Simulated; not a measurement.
# Si: B on a Si site

What does B on a Si site do to the electrons of Si? The defect is relaxed in a supercell and its densities are compared with the perfect crystal's.

Method: DFT PBE, scalar-relativistic, plane waves, PAW.

## 1. Starting point

Symmetry: I4/mmm, No. 139, tetragonal system. The conventional cell has a = 6.651 Å, b = 6.651 Å, c = 3.845 Å, α = 90.00°, β = 90.00°, γ = 90.00°. Si (site symmetry m2m) is surrounded by 4 Si at 2.34 to 2.38 Å.

Coordinates:

```cif
data_structure
_symmetry_space_group_name_H-M 'P 1'
_symmetry_Int_Tables_number 1
_cell_length_a 10.1612
_cell_length_b 10.6902
_cell_length_c 14.2469
_cell_angle_alpha 108.320
_cell_angle_beta 92.882
_cell_angle_gamma 109.827
_cell_volume 1360.57
loop_
_atom_site_label
_atom_site_type_symbol
_atom_site_fract_x
_atom_site_fract_y
_atom_site_fract_z
_atom_site_occupancy
Si1 Si 0.13410 0.95530 0.95530 1
Si2 Si 0.38410 0.70530 0.70530 1
Si3 Si 0.13410 0.70530 0.20530 1
Si4 Si 0.63410 0.45530 0.45530 1
Si5 Si 0.88410 0.20530 0.20530 1
Si6 Si 0.38410 0.45530 0.95530 1
Si7 Si 0.63410 0.20530 0.70530 1
Si8 Si 0.13410 0.45530 0.45530 1
Si9 Si 0.38410 0.20530 0.20530 1
Si10 Si 0.13410 0.20530 0.70530 1
Si11 Si 0.88410 0.95530 0.45530 1
Si12 Si 0.63410 0.95530 0.95530 1
Si13 Si 0.88410 0.70530 0.70530 1
Si14 Si 0.38410 0.95530 0.45530 1
Si15 Si 0.63410 0.70530 0.20530 1
Si16 Si 0.88410 0.45530 0.95530 1
Si17 Si 0.11590 0.54470 0.04470 1
Si18 Si 0.36590 0.29470 0.79470 1
Si19 Si 0.61590 0.04470 0.54470 1
Si20 Si 0.11590 0.29470 0.29470 1
Si21 Si 0.36590 0.04470 0.04470 1
Si22 Si 0.11590 0.04470 0.54470 1
Si23 Si 0.86590 0.79470 0.29470 1
Si24 Si 0.61590 0.79470 0.79470 1
Si25 Si 0.86590 0.54470 0.54470 1
Si26 Si 0.36590 0.79470 0.29470 1
Si27 Si 0.61590 0.54470 0.04470 1
Si28 Si 0.11590 0.79470 0.79470 1
Si29 Si 0.36590 0.54470 0.54470 1
Si30 Si 0.86590 0.29470 0.79470 1
Si31 Si 0.61590 0.29470 0.29470 1
Si32 Si 0.86590 0.04470 0.04470 1
Si33 Si 0.04470 0.13410 0.95530 1
Si34 Si 0.29470 0.88410 0.70530 1
Si35 Si 0.54470 0.63410 0.45530 1
Si36 Si 0.04470 0.88410 0.20530 1
Si37 Si 0.29470 0.63410 0.95530 1
Si38 Si 0.04470 0.63410 0.45530 1
Si39 Si 0.79470 0.38410 0.20530 1
Si40 Si 0.54470 0.38410 0.70530 1
Si41 Si 0.79470 0.13410 0.45530 1
Si42 Si 0.29470 0.38410 0.20530 1
Si43 Si 0.54470 0.13410 0.95530 1
Si44 Si 0.04470 0.38410 0.70530 1
Si45 Si 0.29470 0.13410 0.45530 1
Si46 Si 0.79470 0.88410 0.70530 1
Si47 Si 0.54470 0.88410 0.20530 1
Si48 Si 0.79470 0.63410 0.95530 1
Si49 Si 0.20530 0.61590 0.79470 1
Si50 Si 0.45530 0.36590 0.54470 1
Si51 Si 0.70530 0.11590 0.29470 1
Si52 Si 0.20530 0.36590 0.04470 1
Si53 Si 0.45530 0.11590 0.79470 1
Si54 Si 0.20530 0.11590 0.29470 1
Si55 Si 0.95530 0.86590 0.04470 1
Si56 Si 0.70530 0.86590 0.54470 1
Si57 Si 0.95530 0.61590 0.29470 1
Si58 Si 0.45530 0.86590 0.04470 1
Si59 Si 0.70530 0.61590 0.79470 1
Si60 Si 0.20530 0.86590 0.54470 1
Si61 Si 0.45530 0.61590 0.29470 1
Si62 Si 0.95530 0.36590 0.54470 1
Si63 Si 0.70530 0.36590 0.04470 1
Si64 Si 0.95530 0.11590 0.79470 1
```

The runs take a perfect supercell of 64 atoms; the defect goes to fractional position (0.134, 0.955, 0.955).

## 2. The perfect supercell

The input, input.yaml:

```yaml
crystal:
  lattice:
    - [6.650888, 6.650889, 3.844771]
    - [-9.976333, 3.325444, 1.922386]
    - [3.325444, -9.976333, 9.611928]
  atoms:
    - { symbol: Si, position: [0.134101, 0.9553, 0.9553] }
    - { symbol: Si, position: [0.384101, 0.7053, 0.7053] }
    - { symbol: Si, position: [0.134101, 0.7053, 0.2053] }
    - { symbol: Si, position: [0.634101, 0.4553, 0.4553] }
    - { symbol: Si, position: [0.884101, 0.2053, 0.2053] }
    - { symbol: Si, position: [0.384101, 0.4553, 0.9553] }
    - { symbol: Si, position: [0.634101, 0.2053, 0.7053] }
    - { symbol: Si, position: [0.134101, 0.4553, 0.4553] }
    - { symbol: Si, position: [0.384101, 0.2053, 0.2053] }
    - { symbol: Si, position: [0.134101, 0.2053, 0.7053] }
    - { symbol: Si, position: [0.884101, 0.9553, 0.4553] }
    - { symbol: Si, position: [0.634101, 0.9553, 0.9553] }
    - { symbol: Si, position: [0.884101, 0.7053, 0.7053] }
    - { symbol: Si, position: [0.384101, 0.9553, 0.4553] }
    - { symbol: Si, position: [0.634101, 0.7053, 0.2053] }
    - { symbol: Si, position: [0.884101, 0.4553, 0.9553] }
    - { symbol: Si, position: [0.115899, 0.5447, 0.0447] }
    - { symbol: Si, position: [0.365899, 0.2947, 0.7947] }
    - { symbol: Si, position: [0.615899, 0.0447, 0.5447] }
    - { symbol: Si, position: [0.115899, 0.2947, 0.2947] }
    - { symbol: Si, position: [0.365899, 0.0447, 0.0447] }
    - { symbol: Si, position: [0.115899, 0.0447, 0.5447] }
    - { symbol: Si, position: [0.865899, 0.7947, 0.2947] }
    - { symbol: Si, position: [0.615899, 0.7947, 0.7947] }
    - { symbol: Si, position: [0.865899, 0.5447, 0.5447] }
    - { symbol: Si, position: [0.365899, 0.7947, 0.2947] }
    - { symbol: Si, position: [0.615899, 0.5447, 0.0447] }
    - { symbol: Si, position: [0.115899, 0.7947, 0.7947] }
    - { symbol: Si, position: [0.365899, 0.5447, 0.5447] }
    - { symbol: Si, position: [0.865899, 0.2947, 0.7947] }
    - { symbol: Si, position: [0.615899, 0.2947, 0.2947] }
    - { symbol: Si, position: [0.865899, 0.0447, 0.0447] }
    - { symbol: Si, position: [0.0447, 0.134101, 0.9553] }
    - { symbol: Si, position: [0.2947, 0.884101, 0.7053] }
    - { symbol: Si, position: [0.5447, 0.634101, 0.4553] }
    - { symbol: Si, position: [0.0447, 0.884101, 0.2053] }
    - { symbol: Si, position: [0.2947, 0.634101, 0.9553] }
    - { symbol: Si, position: [0.0447, 0.634101, 0.4553] }
    - { symbol: Si, position: [0.7947, 0.384101, 0.2053] }
    - { symbol: Si, position: [0.5447, 0.384101, 0.7053] }
    - { symbol: Si, position: [0.7947, 0.134101, 0.4553] }
    - { symbol: Si, position: [0.2947, 0.384101, 0.2053] }
    - { symbol: Si, position: [0.5447, 0.134101, 0.9553] }
    - { symbol: Si, position: [0.0447, 0.384101, 0.7053] }
    - { symbol: Si, position: [0.2947, 0.134101, 0.4553] }
    - { symbol: Si, position: [0.7947, 0.884101, 0.7053] }
    - { symbol: Si, position: [0.5447, 0.884101, 0.2053] }
    - { symbol: Si, position: [0.7947, 0.634101, 0.9553] }
    - { symbol: Si, position: [0.2053, 0.615899, 0.7947] }
    - { symbol: Si, position: [0.4553, 0.365899, 0.5447] }
    - { symbol: Si, position: [0.7053, 0.115899, 0.2947] }
    - { symbol: Si, position: [0.2053, 0.365899, 0.0447] }
    - { symbol: Si, position: [0.4553, 0.115899, 0.7947] }
    - { symbol: Si, position: [0.2053, 0.115899, 0.2947] }
    - { symbol: Si, position: [0.9553, 0.865899, 0.0447] }
    - { symbol: Si, position: [0.7053, 0.865899, 0.5447] }
    - { symbol: Si, position: [0.9553, 0.615899, 0.2947] }
    - { symbol: Si, position: [0.4553, 0.865899, 0.0447] }
    - { symbol: Si, position: [0.7053, 0.615899, 0.7947] }
    - { symbol: Si, position: [0.2053, 0.865899, 0.5447] }
    - { symbol: Si, position: [0.4553, 0.615899, 0.2947] }
    - { symbol: Si, position: [0.9553, 0.365899, 0.5447] }
    - { symbol: Si, position: [0.7053, 0.365899, 0.0447] }
    - { symbol: Si, position: [0.9553, 0.115899, 0.7947] }
basis:
  ecutwfc: 420
  fft_grid_basis: typed
kpoints:
  mp_grid: { grid: [1, 1, 1] }
hamiltonian:
  xc: pbe
  pseudopotentials: { kind: paw }
scf:
  occupations: { method: gaussian, width: 0.05 }
output:
  forces: true
  stress: false
  eigenvalues: true
  bader: false
  write_density: true
  volumetric_format: npy
```

The run is started by

```sh
$ dft run input.yaml --threads 4 --pin off --max-ram 10240MiB --backend cpu --events-out ev --progress --plain --runs-dir out
```

Output, shortened:

```text
Warning: RAYON_NUM_THREADS=4 ignored (pool sized by the plan → 4); use --threads N
[...]
Pseudopotentials: kind: paw
Pseudopotential: Si, paw, valence charge 4, recommended cutoff 420 eV (normal), Si.paw
Functional definition: PBE
[...]
Crystal: 64 atoms, lattice volume = 1360.567 Å³
Basis set: ecut = 420 eV, 26559 PW (Γ), exchange–correlation on 144×144×192 points (8 copies of the dense FFT grid, shifted against one another)
Bands: 192, of which v1, the nominal top of the filled ones, is band 128 counted from 1 (127 counted from 0)
Symmetry: 32 space group operations
Space group: I4/mmm (ITA 139), of the structure as read, at distance tolerance 1.1e-4 Å
k-points: 1
[...]
SCF iter   7: F=-40683.905815 eV  HF=-40683.905815 eV  |F-HF|=8.53e-9  |Δ(HF+E_count)|=   1.15e-7  Δρ=7.71e-7  dr2=1.50e-8  ethr=3.91e-11  ⟨swp⟩=11.0  Hψ=646  notcnv=0
[...]
SCF converged after 7 iterations
Free energy (F): -40683.905815 eV
[...]
E sigma→0 (E₀):  -40683.905815 eV
Fermi energy:    5.932185 eV
[...]
--- Forces (eV/Å), atoms counted from 1 ---
  atom   1  Si     0.01428828     0.00999227    -0.23349949
  atom   2  Si     0.01428828     0.00999227    -0.23349949
  atom   3  Si     0.01428828     0.00999227    -0.23349949
  atom   4  Si     0.01428828     0.00999227    -0.23349949
  atom   5  Si     0.01428828     0.00999227    -0.23349949
  atom   6  Si     0.01428828     0.00999227    -0.23349949
  atom   7  Si     0.01428828     0.00999227    -0.23349949
  atom   8  Si     0.01428828     0.00999227    -0.23349949
[...]
--- Band table (eV) ---
[...]
```

Wall time 5.7 s (4 threads of Arm Neoverse V2, shared host); peak memory 1.1 GiB.

## 3. Relaxing the defect cell

Atoms within 3.2 Å of the site are nudged at random by about 0.03 Å and given small starting moments, so that symmetry and spin can break.

input.yaml, as its differences from that of step 2:

```diff
@@ -6,3 +6,3 @@
   atoms:
-    - { symbol: Si, position: [0.134101, 0.9553, 0.9553] }
+    - { symbol: B, position: [0.1392492409, 0.9545284749, 0.9602711251], spin: 0.5 }
     - { symbol: Si, position: [0.384101, 0.7053, 0.7053] }
@@ -26,3 +26,3 @@
     - { symbol: Si, position: [0.115899, 0.2947, 0.2947] }
-    - { symbol: Si, position: [0.365899, 0.0447, 0.0447] }
+    - { symbol: Si, position: [0.3675263378, 0.0468334755, 0.04716534], spin: 0.5 }
     - { symbol: Si, position: [0.115899, 0.0447, 0.5447] }
@@ -33,3 +33,3 @@
     - { symbol: Si, position: [0.615899, 0.5447, 0.0447] }
-    - { symbol: Si, position: [0.115899, 0.7947, 0.7947] }
+    - { symbol: Si, position: [0.1177653388, 0.7986603286, 0.7961734411], spin: 0.5 }
     - { symbol: Si, position: [0.365899, 0.5447, 0.5447] }
@@ -38,3 +38,3 @@
     - { symbol: Si, position: [0.865899, 0.0447, 0.0447] }
-    - { symbol: Si, position: [0.0447, 0.134101, 0.9553] }
+    - { symbol: Si, position: [0.0438062773, 0.1298725543, 0.9511624257], spin: 0.5 }
     - { symbol: Si, position: [0.2947, 0.884101, 0.7053] }
@@ -60,3 +60,3 @@
     - { symbol: Si, position: [0.2053, 0.115899, 0.2947] }
-    - { symbol: Si, position: [0.9553, 0.865899, 0.0447] }
+    - { symbol: Si, position: [0.9575013473, 0.8700972902, 0.0465379165], spin: 0.5 }
     - { symbol: Si, position: [0.7053, 0.865899, 0.5447] }
@@ -70,2 +70,4 @@
     - { symbol: Si, position: [0.9553, 0.115899, 0.7947] }
+magnetization:
+  spin_polarized: true
 basis:
@@ -83,5 +85,10 @@
   stress: false
-  eigenvalues: true
+  eigenvalues: false
   bader: false
-  write_density: true
+  write_density: false
   volumetric_format: npy
+  populations: true
+relax:
+  adjacent_minimum: "off"
+  max_steps: 30
+  f_tol: 0.05
```

The run is started by

```sh
$ dft run input.yaml --threads 4 --pin off --max-ram 10240MiB --backend cpu --events-out ev --progress --plain --runs-dir out
```

Output:

```text
settings of this run that can trade accuracy for cost: output.eigenvalues: false. Do not mix this run's numbers with those of runs without the same settings; the input reference describes each key
Warning: RAYON_NUM_THREADS=4 ignored (pool sized by the plan → 4); use --threads N
Engine: dft, aarch64-unknown-linux-gnu
[... 1 set-up line as earlier in the session ...]
Pseudopotential: B, paw, valence charge 3, recommended cutoff 420 eV (normal), B.paw
[... 2 set-up lines as earlier in the session ...]
  parameter kappa = 0.804
  parameter beta = 0.06672455060314922
  exchange = pbe_x(kappa = kappa, mu = beta*pi^2/3)
  correlation = pbe_c(beta = beta)
Crystal: 64 atoms, lattice volume = 1360.567 Å³
Basis set: ecut = 420 eV, 26559 PW (Γ), exchange–correlation on 144×144×192 points (8 copies of the dense FFT grid, shifted against one another)
Bands: 193, of which v1, the nominal top of the filled ones, is band 128 counted from 1 (127 counted from 0)
Symmetry: 1 space group operations
Space group: P1 (ITA 1), of the structure as read, at distance tolerance 1.1e-4 Å
Magnetic group: BNS 1.1 (UNI 1), of the structure as read, at distance tolerance 1.1e-4 Å
k-points: 1
Non-local potential: B, projectors of the file, l = 0: 2, l = 1: 2, l = 2: 1
Non-local potential: Si, projectors of the file, l = 0: 2, l = 1: 2, l = 2: 2
PAW form: soft (Blöchl's): semilocal exchange-correlation on the pseudo side does not see the compensation charge
PAW one-centre angular grid: B, 110 points (default); XC on 64 Gauss nodes
PAW one-centre angular grid: Si, 110 points (default); XC on 64 Gauss nodes
Initial density: superposition of atomic densities (chi_scale 0.1, normalization cell)
Starting moments: Σ|m| = 2.5 μB on 5 of 64 sites
Initial wavefunctions: pseudopotential atomic-orbital guess
Functional: x = pbe(κ = 0.804, μ = 0.2195149727645171), c = pbe(β = 0.06672455060314922)
SCF iter   1: F=—  HF=-40208.316797 eV  |F-HF|=—  |Δ(HF+E_count)|=         —  Δρ=2.27e-2 (↑2.26e-2 ↓2.27e-2)  dr2=2.85e1  dr2_m=9.62e-2  M=0.946 μB ∫|m|=1.163 μB  β_m=0.30  ethr=3.10e-3  ⟨swp⟩=6.0  Hψ=1824  notcnv=0  defer=45
preconditioner: auto → Resta (q_TF=auto, 2.064 Å⁻¹)  ε∞=5.2  [insulator: Δε(μ)=0.080 eV  Ē_g=7.876 eV  σ=0.050 eV  W_gap=0.74  n_scr=204 (ndim 8)  ℏωp=16.1 eV  f_vac=0.000  D(μ)=13.59/eV (n_scr^D=66)  ε∞_Penn≈5.2]
spin=Collinear: Resta preconditioning applied to the charge; magnetization (m = ρ↑ − ρ↓) channel mixes plain (no charge-response kernel on spin).
SCF iter   2: F=—  HF=-40205.316309 eV  |F-HF|=—  |Δ(HF+E_count)|=    3.00e0  Δρ=1.68e-2 (↑1.68e-2 ↓1.68e-2)  dr2=1.56e1  dr2_m=4.79e-2  M=0.982 μB ∫|m|=1.151 μB  β_m=0.30  ethr=3.10e-3  ⟨swp⟩=1.0  Hψ=444  notcnv=0  defer=55
SCF iter   3: F=—  HF=-40201.615803 eV  |F-HF|=—  |Δ(HF+E_count)|=    3.70e0  Δρ=2.94e-3 (↑2.94e-3 ↓2.64e-3)  dr2=5.83e-1  dr2_m=2.31e-2  M=0.984 μB ∫|m|=1.106 μB  β_m=0.30  ethr=3.10e-3  ⟨swp⟩=2.0  Hψ=493  notcnv=0  defer=55
SCF iter   4: F=—  HF=-40201.648767 eV  |F-HF|=—  |Δ(HF+E_count)|=   3.30e-2  Δρ=1.82e-3 (↑1.82e-3 ↓1.82e-3)  dr2=1.48e-1  dr2_m=1.42e-2  M=0.962 μB ∫|m|=1.078 μB  β_m=0.30  ethr=2.28e-4  ⟨swp⟩=2.0  Hψ=448  notcnv=0  defer=118
SCF iter   5: F=—  HF=-40201.739610 eV  |F-HF|=—  |Δ(HF+E_count)|=   9.08e-2  Δρ=1.28e-3 (↑1.16e-3 ↓1.28e-3)  dr2=4.32e-2  dr2_m=8.39e-3  M=0.939 μB ∫|m|=1.050 μB  β_m=0.30  ethr=5.80e-5  ⟨swp⟩=2.5  Hψ=456  notcnv=0  defer=118
SCF iter   6: F=—  HF=-40201.795133 eV  |F-HF|=—  |Δ(HF+E_count)|=   5.55e-2  Δρ=6.67e-4 (↑6.54e-4 ↓6.67e-4)  dr2=6.17e-3  dr2_m=4.69e-3  M=0.928 μB ∫|m|=1.036 μB  β_m=0.30  ethr=1.69e-5  ⟨swp⟩=2.0  Hψ=536  notcnv=0  defer=118
SCF iter   7: F=—  HF=-40201.804328 eV  |F-HF|=—  |Δ(HF+E_count)|=   9.19e-3  Δρ=4.88e-4 (↑4.84e-4 ↓4.88e-4)  dr2=9.35e-4  dr2_m=2.75e-3  M=0.917 μB ∫|m|=1.020 μB  β_m=0.30  ethr=2.42e-6  ⟨swp⟩=2.0  Hψ=641  notcnv=0  defer=118
Mixer restart at iter 7: flushing history
[... 147 lines left out ...]
    - { symbol: Si, position: [0.7947800099782307, 0.13498526267236455, 0.4545775790746728] }
    - { symbol: Si, position: [0.29635567136926244, 0.38294656427699647, 0.20419815549084402] }
    - { symbol: Si, position: [0.535340682011023, 0.13342531640665756, 0.957199092591789] }
    - { symbol: Si, position: [0.044205278117216085, 0.38703792742629073, 0.7073382847771367] }
    - { symbol: Si, position: [0.29546748057556954, 0.13409314239142806, 0.4548767252738398] }
    - { symbol: Si, position: [0.7955682922028892, 0.884631674721792, 0.7056074341370677] }
    - { symbol: Si, position: [0.5408223326400309, 0.8862018459150527, 0.20449033712586556] }
    - { symbol: Si, position: [0.8039996818041991, 0.6403135790757531, 0.9556690354424859] }
    - { symbol: Si, position: [0.19988227074482762, 0.6215786995486273, 0.799068807415976] }
    - { symbol: Si, position: [0.45557782762761473, 0.3660134548009172, 0.5455508579245276] }
    - { symbol: Si, position: [0.7052112281729518, 0.11613785342670824, 0.29403304296116733] }
    - { symbol: Si, position: [0.2061746545279025, 0.3561354595200383, 0.04177374497151873] }
    - { symbol: Si, position: [0.455629567230334, 0.11613567211729026, 0.7951487493990096] }
    - { symbol: Si, position: [0.20630101692596753, 0.11340508723793977, 0.29376088936493994] }
    - { symbol: Si, position: [0.977693617895449, 0.8725535301995957, 0.034002214037278655] }
    - { symbol: Si, position: [0.7075770174459929, 0.8655013990127911, 0.5443226241352697] }
    - { symbol: Si, position: [0.9544604240059887, 0.6172946430405929, 0.29434906729433385] }
    - { symbol: Si, position: [0.44611022516663795, 0.8683707999587783, 0.04493309853358779] }
    - { symbol: Si, position: [0.7061686830623497, 0.6172671731955522, 0.796052432341321] }
    - { symbol: Si, position: [0.20344504861771728, 0.8671483565817393, 0.5482403102461594] }
    - { symbol: Si, position: [0.4562199902556517, 0.615139677184942, 0.2947444944998392] }
    - { symbol: Si, position: [0.9550430298695605, 0.3665836368174441, 0.54614518015579] }
    - { symbol: Si, position: [0.7009701644026896, 0.3652100250134206, 0.044674168262952674] }
    - { symbol: Si, position: [0.9611748123430393, 0.113029748868955, 0.7982260196509596] }
--- Löwdin populations: 64 sites ---
  site symbol       q [e]    m [muB]
     0      B      3.7669     0.0001
     1     Si      3.9596     0.0001
     2     Si      3.9556     0.0000
     3     Si      3.9555     0.0000
     4     Si      3.9505     0.0001
     5     Si      3.9479     0.0001
     6     Si      3.9564     0.0000
     7     Si      3.9513     0.0000
     8     Si      3.9665     0.0000
     9     Si      3.9487     0.0001
    10     Si      3.9517     0.0000
    11     Si      3.9563     0.0001
    12     Si      3.9698     0.0000
    13     Si      3.9549     0.0000
    14     Si      3.9491     0.0000
    15     Si      3.9550     0.0000
    16     Si      3.9465     0.0001
    17     Si      3.9562     0.0000
    18     Si      3.9508     0.0001
    19     Si      3.9549     0.0000
    20     Si      3.7672     0.0001
    21     Si      3.9553     0.0000
    22     Si      3.9528     0.0000
    23     Si      3.9524     0.0000
    24     Si      3.9514     0.0001
    25     Si      3.9501     0.0001
    26     Si      3.9541     0.0000
    27     Si      3.7614     0.0001
    28     Si      3.9558     0.0000
    29     Si      3.9457     0.0001
    30     Si      3.9529     0.0000
    31     Si      3.9883     0.0001
    32     Si      3.7786     0.0001
    33     Si      3.9705    -0.0000
    34     Si      3.9531     0.0001
    35     Si      3.9707     0.0000
    36     Si      3.9592     0.0001
    37     Si      3.9610    -0.0000
    38     Si      3.9617    -0.0000
    39     Si      3.9593     0.0000
    40     Si      3.9596     0.0000
    41     Si      3.9538     0.0001
    42     Si      3.9723    -0.0000
    43     Si      3.9626     0.0001
    44     Si      3.9634     0.0000
    45     Si      3.9524     0.0001
    46     Si      3.9589     0.0000
    47     Si      3.9743     0.0000
    48     Si      3.9628     0.0001
    49     Si      3.9584     0.0000
    50     Si      3.9560     0.0001
    51     Si      3.9717    -0.0000
    52     Si      3.9523     0.0001
    53     Si      3.9607     0.0000
    54     Si      3.7841     0.0000
    55     Si      3.9617    -0.0000
    56     Si      3.9585     0.0001
    57     Si      3.9637     0.0001
    58     Si      3.9594     0.0000
    59     Si      3.9562     0.0001
    60     Si      3.9662    -0.0000
    61     Si      3.9571     0.0001
    62     Si      3.9571     0.0001
    63     Si      3.9764    -0.0000
  spilling = 0.010174 (of n_electrons = 255.000000)
settings of this run that can trade accuracy for cost: output.eigenvalues: false. Do not mix this run's numbers with those of runs without the same settings; the input reference describes each key
```

It took 66 s on 4 threads of Arm Neoverse V2, shared host; peak memory 1.8 GiB.

```csv
step,energy from step 1 (eV),largest force component (eV/Å)
1,0.000,1.806
2,-1.130,0.807
3,-1.324,0.517
4,-1.357,0.057
5,-1.360,0.023
```

(Part 1 of 3 ends here.)
